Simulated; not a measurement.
# ScAsS: from a guess to a relaxed structure, part 2 of 3

Where does this trial cell of ScAsS go when cell and atoms are let free?

DFT PBE, scalar-relativistic, plane waves, PAW. The steps go on from the part before.

**5. Final relaxation**

The end of the coarse run is made exact in the group found at a tolerance of 0.06 Å and reduced to its primitive cell.

Contents of input.yaml:

```yaml
crystal:
  lattice:
    - [3.487703033, 0.0, 0.0]
    - [-1.7438515165, 3.0204394274, 0.0]
    - [0.0, 0.0, 6.3742449536]
  atoms:
    - { symbol: Sc, position: [0.0, 0.0, 0.0388219034] }
    - { symbol: As, position: [0.6666666667, 0.3333333333, 0.7032286719] }
    - { symbol: S, position: [0.3333333333, 0.6666666667, 0.2579494247] }
basis:
  ecutwfc: 420
kpoints:
  mp_grid: { grid: [18, 18, 8] }
hamiltonian:
  xc: pbe
scf:
  occupations: { method: gaussian, width: 0.1 }
output:
  forces: true
  stress: true
  eigenvalues: true
  write_density: true
  write_potential: true
  elf: true
  volumetric_format: npy
relax:
  adjacent_minimum: "off"
  f_tol: 0.01
  max_steps: 80
  cell: { stress_tol: 0.05 }
```

Launch:

```
$ dft run input.yaml --threads 1 --pin off --max-ram 2560MiB --backend cpu --events-out ev --progress --plain --runs-dir out
```

What it wrote:

```text
Warning: RAYON_NUM_THREADS=1 ignored (pool sized by the plan → 1); use --threads N
[... 10 set-up lines as earlier in the session ...]
Crystal: 3 atoms, lattice volume = 67.149 Å³
Basis set: ecut = 420 eV, 1323 PW (Γ), exchange–correlation on 48×48×90 points (8 copies of the dense FFT grid, shifted against one another)
Bands: 20, of which v1, the nominal top of the filled ones, is band 16 counted from 1 (15 counted from 0)
[... 1 set-up line as earlier in the session ...]
Space group: P3m1 (ITA 156), of the structure as read, at distance tolerance 4.1e-5 Å
k-points: 266 of 2592 (time reversal used)
[... 10 set-up lines as earlier in the session ...]
SCF iter   1: F=—  HF=-7896.442088 eV  |F-HF|=—  |Δ(HF+E_count)|=         —  Δρ=3.22e-3  dr2=1.34e-2  ethr=1.77e-3  ⟨swp⟩=5.1  Hψ=21808  notcnv=0
preconditioner: auto → Kerker (q_TF=auto, 2.411 Å⁻¹)  [metal: Δε(μ)=0.004 eV  Ē_g=6.903 eV  σ=0.100 eV  W_gap=0.02  n_scr=22 (ndim 8)  ℏωp=17.0 eV  f_vac=0.006  D(μ)=1.49/eV (n_scr^D=4)]
SCF iter   2: F=—  HF=-7896.439768 eV  |F-HF|=—  |Δ(HF+E_count)|=   2.32e-3  Δρ=1.97e-3  dr2=5.80e-3  ethr=4.18e-5  ⟨swp⟩=1.4  Hψ=7574  notcnv=0
SCF iter   3: F=—  HF=-7896.438560 eV  |F-HF|=—  |Δ(HF+E_count)|=   1.21e-3  Δρ=5.65e-4  dr2=5.34e-4  ethr=1.81e-5  ⟨swp⟩=2.0  Hψ=6782  notcnv=0
SCF iter   4: F=—  HF=-7896.438475 eV  |F-HF|=—  |Δ(HF+E_count)|=   8.58e-5  Δρ=2.56e-4  dr2=9.27e-5  ethr=1.67e-6  ⟨swp⟩=2.6  Hψ=8474  notcnv=0
SCF iter   5: F=—  HF=-7896.438419 eV  |F-HF|=—  |Δ(HF+E_count)|=   5.61e-5  Δρ=8.67e-5  dr2=1.36e-5  ethr=2.90e-7  ⟨swp⟩=2.5  Hψ=8409  notcnv=0
SCF iter   6: F=—  HF=-7896.438417 eV  |F-HF|=—  |Δ(HF+E_count)|=   1.84e-6  Δρ=4.06e-5  dr2=3.47e-6  ethr=4.25e-8  ⟨swp⟩=2.0  Hψ=9152  notcnv=0
SCF iter   7: F=—  HF=-7896.438417 eV  |F-HF|=—  |Δ(HF+E_count)|=   2.39e-7  Δρ=1.92e-5  dr2=5.35e-7  ethr=1.08e-8  ⟨swp⟩=2.0  Hψ=9229  notcnv=0
SCF iter   8: F=-7896.438416 eV  HF=-7896.438416 eV  |F-HF|=1.40e-8  |Δ(HF+E_count)|=   8.15e-8  Δρ=5.74e-6  dr2=4.30e-8  ethr=3.13e-10  ⟨swp⟩=9.1  Hψ=35579  notcnv=0
SCF 1 converged in 8 iterations: F = -7896.438416 eV  dr2 = 4.30e-8
relax step   1: F+E_penalty+E_count = -7896.43841645 eV  Δ(F+E_penalty+E_count) = +0.000e0 eV  max|allowed force component| = 1.056e-1 eV/Å  Δτ_max = 0.0000 Å  P = +0.308 GPa  Ω = 67.149 Å³  (8 SCF iters, dr2 threshold 1.00e-7 eV, accepted)
Crystal: 3 atoms, lattice volume = 67.809 Å³
[... 2 set-up lines as earlier in the session ...]
iter 1 solved again at ethr=1.62e-5 eV; its pass at ethr=3.10e-3 eV (dr2=5.18e-3 eV) is discarded
SCF iter   1: F=—  HF=-7896.443220 eV  |F-HF|=—  |Δ(HF+E_count)|=         —  Δρ=1.44e-3  dr2=5.21e-3  ethr=1.62e-5  ⟨swp⟩=2.2  Hψ=31444  notcnv=0
preconditioner: auto → Kerker (q_TF=auto, 2.407 Å⁻¹)  [metal: Δε(μ)=0.009 eV  Ē_g=6.913 eV  σ=0.100 eV  W_gap=0.05  n_scr=22 (ndim 8)  ℏωp=16.9 eV  f_vac=0.006  D(μ)=1.61/eV (n_scr^D=4)]
SCF iter   2: F=—  HF=-7896.442575 eV  |F-HF|=—  |Δ(HF+E_count)|=   6.45e-4  Δρ=6.61e-4  dr2=1.15e-3  ethr=1.62e-5  ⟨swp⟩=1.9  Hψ=5728  notcnv=0
SCF iter   3: F=—  HF=-7896.442368 eV  |F-HF|=—  |Δ(HF+E_count)|=   2.07e-4  Δρ=2.46e-4  dr2=2.78e-4  ethr=3.61e-6  ⟨swp⟩=1.9  Hψ=5820  notcnv=0
SCF iter   4: F=—  HF=-7896.442240 eV  |F-HF|=—  |Δ(HF+E_count)|=   1.28e-4  Δρ=1.22e-4  dr2=2.57e-5  ethr=8.69e-7  ⟨swp⟩=2.0  Hψ=6582  notcnv=0
SCF iter   5: F=—  HF=-7896.442239 eV  |F-HF|=—  |Δ(HF+E_count)|=   1.37e-6  Δρ=3.88e-5  dr2=2.14e-6  ethr=8.02e-8  ⟨swp⟩=2.1  Hψ=9283  notcnv=0
SCF iter   6: F=—  HF=-7896.442238 eV  |F-HF|=—  |Δ(HF+E_count)|=   3.81e-7  Δρ=2.19e-5  dr2=4.65e-7  ethr=6.70e-9  ⟨swp⟩=2.0  Hψ=9299  notcnv=0
SCF iter   7: F=-7896.442239 eV  HF=-7896.442239 eV  |F-HF|=2.96e-8  |Δ(HF+E_count)|=   2.22e-7  Δρ=7.55e-6  dr2=5.24e-8  ethr=9.37e-10  ⟨swp⟩=9.0  Hψ=37154  notcnv=0
SCF 2 converged in 7 iterations: F = -7896.442239 eV  dr2 = 5.24e-8
relax step   2: F+E_penalty+E_count = -7896.44223871 eV  Δ(F+E_penalty+E_count) = -3.822e-3 eV  max|allowed force component| = 6.842e-2 eV/Å  Δτ_max = 0.0105 Å  P = +0.077 GPa  Ω = 67.809 Å³  energy of the carried Pulay correction = -7.252e-5 eV  (7 SCF iters, dr2 threshold 3.00e-7 eV, accepted)
Crystal: 3 atoms, lattice volume = 70.403 Å³
Basis set: ecut = 420 eV, 1349 PW (Γ), exchange–correlation on 48×48×90 points (8 copies of the dense FFT grid, shifted against one another)
iter 1 solved again at ethr=1.98e-4 eV; its pass at ethr=3.10e-3 eV (dr2=6.34e-2 eV) is discarded
SCF iter   1: F=—  HF=-7896.462674 eV  |F-HF|=—  |Δ(HF+E_count)|=         —  Δρ=5.74e-3  dr2=6.34e-2  ethr=1.98e-4  ⟨swp⟩=1.0  Hψ=34172  notcnv=0
preconditioner: auto → LDOS  [metal: Δε(μ)=0.010 eV  Ē_g=6.905 eV  σ=0.100 eV  W_gap=0.05  n_scr=22 (ndim 8)  ℏωp=16.6 eV  f_vac=0.017  D(μ)=1.71/eV (n_scr^D=10)  β→1.0]
SCF iter   2: F=—  HF=-7896.453424 eV  |F-HF|=—  |Δ(HF+E_count)|=   9.25e-3  Δρ=3.88e-3  dr2=2.84e-2  ethr=1.98e-4  ⟨swp⟩=2.1  Hψ=9822  notcnv=0
SCF iter   3: F=—  HF=-7896.448997 eV  |F-HF|=—  |Δ(HF+E_count)|=   4.43e-3  Δρ=7.77e-4  dr2=1.38e-3  ethr=8.89e-5  ⟨swp⟩=2.0  Hψ=7619  notcnv=0
SCF iter   4: F=—  HF=-7896.448838 eV  |F-HF|=—  |Δ(HF+E_count)|=   1.59e-4  Δρ=3.17e-4  dr2=1.69e-4  ethr=4.30e-6  ⟨swp⟩=2.0  Hψ=6640  notcnv=0
SCF iter   5: F=—  HF=-7896.448815 eV  |F-HF|=—  |Δ(HF+E_count)|=   2.29e-5  Δρ=9.77e-5  dr2=2.28e-5  ethr=5.28e-7  ⟨swp⟩=2.0  Hψ=6535  notcnv=0
SCF iter   6: F=—  HF=-7896.448811 eV  |F-HF|=—  |Δ(HF+E_count)|=   4.26e-6  Δρ=3.11e-5  dr2=1.34e-6  ethr=7.13e-8  ⟨swp⟩=2.8  Hψ=8808  notcnv=0
SCF iter   7: F=-7896.448810 eV  HF=-7896.448810 eV  |F-HF|=1.51e-8  |Δ(HF+E_count)|=   4.25e-7  Δρ=1.03e-5  dr2=7.18e-8  ethr=9.37e-10  ⟨swp⟩=9.3  Hψ=45951  notcnv=0
SCF 3 converged in 7 iterations: F = -7896.448810 eV  dr2 = 7.18e-8
  Residual-converged pass: ⟨swp⟩=1.0  Hψ=6384  notcnv=0  max |occ|·‖R‖ = 7.1e-9 eV (tolerance 1.0e-8 eV)  dr2=7.18e-8  dr2_onsite=6.35e-8  max |Δocc| = 7.3e-12
relax step   3: F+E_penalty+E_count = -7896.44881013 eV  Δ(F+E_penalty+E_count) = -6.571e-3 eV  max|allowed force component| = 9.258e-2 eV/Å  Δτ_max = 0.0705 Å  P = +0.271 GPa  Ω = 70.403 Å³  energy of the carried Pulay correction = -3.509e-4 eV  (7 SCF iters, dr2 threshold 3.00e-7 eV, accepted)
Crystal: 3 atoms, lattice volume = 71.094 Å³
Basis set: ecut = 420 eV, 1373 PW (Γ), exchange–correlation on 48×48×90 points (8 copies of the dense FFT grid, shifted against one another)
iter 1 solved again at ethr=1.43e-5 eV; its pass at ethr=3.10e-3 eV (dr2=4.59e-3 eV) is discarded
SCF iter   1: F=—  HF=-7896.451124 eV  |F-HF|=—  |Δ(HF+E_count)|=         —  Δρ=1.37e-3  dr2=4.49e-3  ethr=1.43e-5  ⟨swp⟩=1.1  Hψ=33201  notcnv=0
preconditioner: auto → LDOS  [metal: Δε(μ)=0.002 eV  Ē_g=6.857 eV  σ=0.100 eV  W_gap=0.01  n_scr=22 (ndim 8)  ℏωp=16.5 eV  f_vac=0.017  D(μ)=1.75/eV (n_scr^D=10)  β→1.0]
SCF iter   2: F=—  HF=-7896.450712 eV  |F-HF|=—  |Δ(HF+E_count)|=   4.12e-4  Δρ=1.03e-3  dr2=2.24e-3  ethr=1.40e-5  ⟨swp⟩=2.0  Hψ=6656  notcnv=0
SCF iter   3: F=—  HF=-7896.450413 eV  |F-HF|=—  |Δ(HF+E_count)|=   2.99e-4  Δρ=2.23e-4  dr2=1.17e-4  ethr=6.99e-6  ⟨swp⟩=2.0  Hψ=6648  notcnv=0
SCF iter   4: F=—  HF=-7896.450401 eV  |F-HF|=—  |Δ(HF+E_count)|=   1.22e-5  Δρ=6.02e-5  dr2=6.92e-6  ethr=3.66e-7  ⟨swp⟩=2.0  Hψ=6704  notcnv=0
SCF iter   5: F=—  HF=-7896.450400 eV  |F-HF|=—  |Δ(HF+E_count)|=   9.04e-7  Δρ=2.27e-5  dr2=1.13e-6  ethr=2.16e-8  ⟨swp⟩=2.0  Hψ=8489  notcnv=0
SCF iter   6: F=-7896.450399 eV  HF=-7896.450399 eV  |F-HF|=1.04e-7  |Δ(HF+E_count)|=   2.20e-7  Δρ=7.41e-6  dr2=7.90e-8  ethr=9.37e-10  ⟨swp⟩=9.6  Hψ=42731  notcnv=0
SCF 4 converged in 6 iterations: F = -7896.450399 eV  dr2 = 7.90e-8
  Residual-converged pass: ⟨swp⟩=1.0  Hψ=6390  notcnv=0  max |occ|·‖R‖ = 7.0e-9 eV (tolerance 1.0e-8 eV)  dr2=7.90e-8  dr2_onsite=6.48e-8  max |Δocc| = 2.1e-10
relax step   4: F+E_penalty+E_count = -7896.45039929 eV  Δ(F+E_penalty+E_count) = -1.589e-3 eV  max|allowed force component| = 2.751e-2 eV/Å  Δτ_max = 0.0053 Å  P = -0.089 GPa  Ω = 71.094 Å³  energy of the carried Pulay correction = -4.233e-4 eV  (6 SCF iters, dr2 threshold 3.00e-7 eV, accepted)
Crystal: 3 atoms, lattice volume = 71.262 Å³
iter 1 solved again at ethr=1.13e-6 eV; its pass at ethr=3.10e-3 eV (dr2=3.61e-4 eV) is discarded
SCF iter   1: F=—  HF=-7896.450559 eV  |F-HF|=—  |Δ(HF+E_count)|=         —  Δρ=5.37e-4  dr2=3.63e-4  ethr=1.13e-6  ⟨swp⟩=2.0  Hψ=31882  notcnv=0
preconditioner: auto → LDOS  [metal: Δε(μ)=0.014 eV  Ē_g=6.846 eV  σ=0.100 eV  W_gap=0.08  n_scr=22 (ndim 8)  ℏωp=16.5 eV  f_vac=0.018  D(μ)=1.77/eV (n_scr^D=10)  β→1.0]
SCF iter   2: F=—  HF=-7896.450488 eV  |F-HF|=—  |Δ(HF+E_count)|=   7.04e-5  Δρ=2.97e-4  dr2=1.10e-4  ethr=1.13e-6  ⟨swp⟩=2.0  Hψ=8787  notcnv=0
SCF iter   3: F=—  HF=-7896.450467 eV  |F-HF|=—  |Δ(HF+E_count)|=   2.11e-5  Δρ=4.72e-5  dr2=4.22e-6  ethr=3.43e-7  ⟨swp⟩=2.7  Hψ=8429  notcnv=0
SCF iter   4: F=—  HF=-7896.450470 eV  |F-HF|=—  |Δ(HF+E_count)|=   2.74e-6  Δρ=2.21e-5  dr2=6.87e-7  ethr=1.32e-8  ⟨swp⟩=2.0  Hψ=7597  notcnv=0
SCF iter   5: F=—  HF=-7896.450470 eV  |F-HF|=—  |Δ(HF+E_count)|=   9.85e-8  Δρ=6.41e-6  dr2=8.83e-8  ethr=2.15e-9  ⟨swp⟩=2.1  Hψ=6678  notcnv=0
SCF iter   6: F=-7896.450470 eV  HF=-7896.450470 eV  |F-HF|=9.83e-9  |Δ(HF+E_count)|=   5.43e-9  Δρ=2.63e-6  dr2=1.11e-8  ethr=1.48e-10  ⟨swp⟩=7.4  Hψ=31300  notcnv=0
SCF 5 converged in 6 iterations: F = -7896.450470 eV  dr2 = 1.11e-8
relax step   5: F+E_penalty+E_count = -7896.45046998 eV  Δ(F+E_penalty+E_count) = -7.070e-5 eV  max|allowed force component| = 1.660e-2 eV/Å  Δτ_max = 0.0070 Å  P = +0.050 GPa  Ω = 71.262 Å³  energy of the carried Pulay correction = -4.408e-4 eV  (6 SCF iters, dr2 threshold 4.73e-8 eV, accepted)
Crystal: 3 atoms, lattice volume = 71.413 Å³
iter 1 solved again at ethr=6.41e-7 eV; its pass at ethr=3.10e-3 eV (dr2=2.05e-4 eV) is discarded
SCF iter   1: F=—  HF=-7896.450524 eV  |F-HF|=—  |Δ(HF+E_count)|=         —  Δρ=3.02e-4  dr2=2.05e-4  ethr=6.41e-7  ⟨swp⟩=2.0  Hψ=31329  notcnv=0
preconditioner: auto → LDOS  [metal: Δε(μ)=0.009 eV  Ē_g=6.843 eV  σ=0.100 eV  W_gap=0.05  n_scr=22 (ndim 8)  ℏωp=16.4 eV  f_vac=0.018  D(μ)=1.78/eV (n_scr^D=10)  β→1.0]
SCF iter   2: F=—  HF=-7896.450499 eV  |F-HF|=—  |Δ(HF+E_count)|=   2.47e-5  Δρ=2.15e-4  dr2=9.51e-5  ethr=6.41e-7  ⟨swp⟩=2.2  Hψ=7472  notcnv=0
SCF iter   3: F=—  HF=-7896.450488 eV  |F-HF|=—  |Δ(HF+E_count)|=   1.13e-5  Δρ=5.31e-5  dr2=7.59e-6  ethr=2.97e-7  ⟨swp⟩=2.0  Hψ=6688  notcnv=0
SCF iter   4: F=—  HF=-7896.450486 eV  |F-HF|=—  |Δ(HF+E_count)|=   1.86e-6  Δρ=2.19e-5  dr2=1.09e-6  ethr=2.37e-8  ⟨swp⟩=2.0  Hψ=7012  notcnv=0
SCF iter   5: F=—  HF=-7896.450486 eV  |F-HF|=—  |Δ(HF+E_count)|=   2.32e-7  Δρ=6.23e-6  dr2=6.62e-8  ethr=3.40e-9  ⟨swp⟩=2.0  Hψ=6638  notcnv=0
SCF iter   6: F=-7896.450486 eV  HF=-7896.450486 eV  |F-HF|=9.62e-9  |Δ(HF+E_count)|=   1.50e-8  Δρ=2.19e-6  dr2=6.33e-9  ethr=5.38e-11  ⟨swp⟩=8.3  Hψ=34659  notcnv=0
SCF 6 converged in 6 iterations: F = -7896.450486 eV  dr2 = 6.33e-9
relax step   6: F+E_penalty+E_count = -7896.45048562 eV  Δ(F+E_penalty+E_count) = -1.564e-5 eV  max|allowed force component| = 1.865e-3 eV/Å  Δτ_max = 0.0035 Å  P = +0.011 GPa  Ω = 71.413 Å³  energy of the carried Pulay correction = -4.564e-4 eV  (6 SCF iters, dr2 threshold 1.72e-8 eV, accepted)
Basis set: ecut = 420 eV, 1373 PW (Γ), exchange–correlation on 48×48×96 points (8 copies of the dense FFT grid, shifted against one another)
[... 1 set-up line as earlier in the session ...]
iter 1 solved again at ethr=1.43e-7 eV; its pass at ethr=3.10e-3 eV (dr2=4.58e-5 eV) is discarded
SCF iter   1: F=—  HF=-7896.451214 eV  |F-HF|=—  |Δ(HF+E_count)|=         —  Δρ=8.88e-5  dr2=6.78e-7  ethr=1.43e-7  ⟨swp⟩=3.0  Hψ=35870  notcnv=0
preconditioner: auto → LDOS  [metal: Δε(μ)=0.010 eV  Ē_g=6.841 eV  σ=0.100 eV  W_gap=0.06  n_scr=22 (ndim 8)  ℏωp=16.4 eV  f_vac=0.019  D(μ)=1.78/eV (n_scr^D=10)  β→1.0]
SCF iter   2: F=—  HF=-7896.451162 eV  |F-HF|=—  |Δ(HF+E_count)|=   5.18e-5  Δρ=1.04e-5  dr2=5.22e-8  ethr=2.12e-9  ⟨swp⟩=2.0  Hψ=9580  notcnv=0
SCF iter   3: F=—  HF=-7896.451162 eV  |F-HF|=—  |Δ(HF+E_count)|=   2.52e-8  Δρ=4.96e-6  dr2=1.94e-8  ethr=1.63e-10  ⟨swp⟩=2.0  Hψ=9591  notcnv=0
SCF iter   4: F=—  HF=-7896.451162 eV  |F-HF|=—  |Δ(HF+E_count)|=   1.21e-8  Δρ=1.74e-6  dr2=2.05e-9  ethr=6.06e-11  ⟨swp⟩=2.0  Hψ=9304  notcnv=0
SCF iter   5: F=—  HF=-7896.451162 eV  |F-HF|=—  |Δ(HF+E_count)|=   1.42e-9  Δρ=2.87e-7  dr2=6.74e-11  ethr=6.41e-12  ⟨swp⟩=2.0  Hψ=9577  notcnv=0
SCF iter   6: F=-7896.451162 eV  HF=-7896.451162 eV  |F-HF|=4.55e-12  |Δ(HF+E_count)|=  5.00e-11  Δρ=4.46e-8  dr2=2.46e-12  ethr=1.00e-12  ⟨swp⟩=5.3  Hψ=21917  notcnv=0
SCF 7 converged in 6 iterations: F = -7896.451162 eV  dr2 = 2.46e-12
relax step   7: F+E_penalty+E_count = -7896.45116172 eV  Δ(F+E_penalty+E_count) = -6.761e-4 eV  max|allowed force component| = 1.731e-3 eV/Å  Δτ_max = 0.0000 Å  P = +0.020 GPa  Ω = 71.413 Å³  stress off target by 3.90e-2 GPa  SCF on the basis re-selected at this cell (its energy is not comparable with the rows above)  (6 SCF iters)
basis re-selected at this cell: Δ(F+E_penalty+E_count) = -6.761e-4 eV, ΔP = +0.009 GPa vs the last step (what re-selecting the basis moved, of the pressure what is left beyond the Pulay correction that the steps carried, after the strain that the cell walked since its last selection, with what the two solves' SCF thresholds leave and, on support functions, any second-order correction that the steps lacked; it is no measure of the basis error at this ecutwfc). The dense FFT grid was sized anew with the basis: this SCF ran on 24×24×48 points, the steps before it on 24×24×45, so part of this shift can come from that change (see relax.cell in the input reference). This SCF's stress stands 3.90e-2 GPa from its target on what of the cell is left free (relax.cell.stress_tol is 5.00e-2 GPa) and its largest allowed force component is 1.73e-3 eV/Å (relax.f_tol is 1.00e-2 eV/Å): within both
SCF converged after 6 iterations
Free energy (F): -7896.451162 eV
Harris-Foulkes:  -7896.451162 eV  (|F-HF|=4.55e-12)
Internal energy: -7896.442268 eV  (E = F + TS)
E sigma→0 (E₀):  -7896.446715 eV
Entropy (-TS):   -0.008894 eV (-2.965 meV/atom)
Fermi energy:    6.460079 eV
--- Per-component energies (eV) ---
  E_band       = -461.324574
  E_kinetic    = 470.258554
  E_local      = -3183.734120  (includes V_loc(G=0)·N_el)
  E_nonlocal   = -561.190986
  E_hartree    = 1497.941406
  E_xc         = -280.650018
  E_vxc        = -295.667742  (∫ρ·V_xc dr)
  E_paw        = -3389.657069  (= ΣΔE_a)
  E_vpaw       = 113.126873  (= ΣTr[D̂ρ^β])
  E_aug_tail   = 0.000020  (compensation charges beyond the density's cutoff)
  E_ewald      = -2449.410055
  E_smearing   = -0.008894  (= −TS)
  E_closure    = 0.000000  (closes the sum)
  Σ components = -7896.451162   (vs F -7896.451162, Δ=0.00e0)
--- Forces (eV/Å), atoms counted from 1 ---
  atom   1  Sc    -0.00000000    -0.00000000    -0.00173128
  atom   2  As     0.00000000     0.00000000     0.00016428
  atom   3  S     -0.00000000    -0.00000000     0.00156759
  max |Σ_I F_I| component: 5.82e-7 eV/Å
--- Stress (GPa, compression-positive) ---
        0.010819       0.000000       0.000000
        0.000000       0.010819       0.000000
        0.000000       0.000000       0.038970
  P = ⅓ Tr σ = 0.0202 GPa (0.202 kbar)
--- Band table (eV; the first three rows and the last of 266) ---
  k-point 0: bands = ["-42.0782", "-28.6376", "-28.6376", "-28.4731", "-28.4731", "-28.4184", "-20.7705", "-20.6365", "-20.6365", "-5.5235", "-3.9335", "2.6866", "5.6047", "5.6047", "6.3918", "9.3233", "9.3506", "9.3506", "9.3857", "9.3857"]
  k-point 1: bands = ["-42.0782", "-28.6376", "-28.6376", "-28.4731", "-28.4731", "-28.4184", "-20.7706", "-20.6365", "-20.6365", "-5.5121", "-3.9565", "2.7805", "5.6059", "5.6059", "6.1873", "9.3425", "9.3425", "9.3784", "9.3784", "9.4000"]
  k-point 2: bands = ["-42.0782", "-28.6376", "-28.6376", "-28.4731", "-28.4731", "-28.4184", "-20.7706", "-20.6365", "-20.6365", "-5.4836", "-4.0128", "3.0431", "5.6089", "5.6089", "5.6993", "9.3162", "9.3162", "9.3687", "9.3687", "9.5404"]
  k-point 265: bands = ["-42.0550", "-28.6341", "-28.6339", "-28.4749", "-28.4749", "-28.4145", "-20.7936", "-20.7657", "-20.7206", "-4.4664", "-2.2078", "3.5261", "4.0932", "4.1383", "4.6974", "5.5053", "6.1211", "9.1755", "9.6219", "10.0889"]
--- Relaxed structure (6 steps of the walk, 6 accepted, 1 SCFs on fresh bases) ---
  F+E_penalty+E_count = -7896.45116172 eV   max|allowed force component| = 1.731e-3 eV/Å   (the final SCF, on the basis selected at the relaxed cell)
  cell:  # Å, volume = 71.4126 Å³
    - [3.471905493342271, 0.0, -2.2034638425865666e-34]
    - [-1.7359527466711355, 3.006758356773151, 4.6862436960140165e-32]
    - [-4.02712563146331e-34, 9.866457797085107e-32, 6.840819693505436]
  atoms:
    - { symbol: Sc, position: [-4.6792222468233114e-33, -7.93498057907251e-33, 0.041607845373301804] }
    - { symbol: As, position: [0.6666666666666667, 0.33333333333333337, 0.7154933224143252] }
    - { symbol: S, position: [0.33333333333333337, 0.6666666666666667, 0.24289883221237296] }
```

Wall time 10 min (1 thread of Intel Xeon at 2.50GHz (Skylake/Cascade Lake), shared host); peak memory 0.78 GiB.

The steps of the relaxation:

```
step  energy from step 1 (eV/cell)  largest force component (eV/Å)  pressure (GPa)  volume (Å³)
   1                        0.0000                          0.1056            0.31        67.15
   2                       -0.0038                          0.0684            0.08        67.81
   3                       -0.0104                          0.0926            0.27        70.40
   4                       -0.0120                          0.0275           -0.09        71.09
   5                       -0.0121                          0.0166            0.05        71.26
   6                       -0.0121                          0.0019            0.01        71.41
   7                       -0.0127                          0.0017            0.02        71.41
```

Step 1 is the start. Step 7 repeats the geometry before it on a plane-wave basis chosen anew for that cell, so its energy need not be comparable with the rows above.

|  | before | after | change |
| --- | --- | --- | --- |
| a (Å) | 3.488 | 3.472 | -0.5 % |
| b (Å) | 3.488 | 3.472 | -0.5 % |
| c (Å) | 6.374 | 6.841 | +7.3 % |
| volume (Å³/atom) | 22.38 | 23.80 | +6.3 % |
| shortest distance (Å) | 2.451 | 2.432 | -0.8 % |
| space group (0.01 Å) | P3m1 | P3m1 | same |

Forces and stress were held to the start's 6 operations: a distortion of lower symmetry was not tested.

Density in a lattice plane of the grid's cell (edges 3.47 and 6.84 Å, at 0.333 of the third edge), which holds As.

Values in e/Å³, 12 rows by 6 columns:
```
 0.12  0.10  0.12  0.20  0.25  0.20
 0.18  0.10  0.18  0.50  1.03  0.50
 0.25  0.11  0.25  2.64 22.75  2.62
 0.22  0.08  0.22  2.04 15.65  2.03
 0.10  0.04  0.10  0.38  0.75  0.38
 0.04  0.03  0.04  0.08  0.12  0.08
 0.05  0.07  0.05  0.03  0.03  0.03
 0.17  0.27  0.17  0.06  0.03  0.06
 0.33  0.55  0.33  0.10  0.05  0.10
 0.31  0.51  0.31  0.11  0.06  0.11
 0.21  0.40  0.21  0.09  0.06  0.09
 0.15  0.24  0.15  0.10  0.10  0.10
```
Columns run along the first of these edges and rows up along the second, over one cell in 6 and 12 even steps from the bottom left corner. Atoms in the plane (fractional): As at (0.67, 0.72).

ELF in the same plane.

Ten even steps from ' ' (0.01) to '@' (0.86):
```
          ::++##%%##++::
::..  ..::**%%@@@@@@%%**
++--..--++##%%%%%%%%%%##
**==::==**####**++**####
**==::==****++--::--++**
**==::==**##++--==--++##
**--..--**####**++**####
**::..::**%%@@@@@@@@@@%%
--    ..--##@@@@@@@@@@##
          ::++##%%##++::
    ..        ......    
::==++==::              
**%%%%%%**--          --
%%@@@@@@%%++..      ..++
%%@@@@@@%%**::      ::**
%%@@@@@@%%++::      ::++
++++++++++==::..  ..::==
..::::::........  ......
  ......    ..........  
            ::======::  
```
Columns run along the first of these edges and rows up along the second, over one cell in 12 and 20 even steps from the bottom left corner. Atoms in the plane (fractional): As at (0.67, 0.72).

Both are smooth fields of the valence electrons: close to the nuclei they are not physical.

The highest ELF values outside the cores: 0.91 beside S, off the lines to its neighbours, 0.9 Å from S; 0.87 beside As, off the lines to its neighbours, 1.2 Å from As.

[end of part 2 of 3]
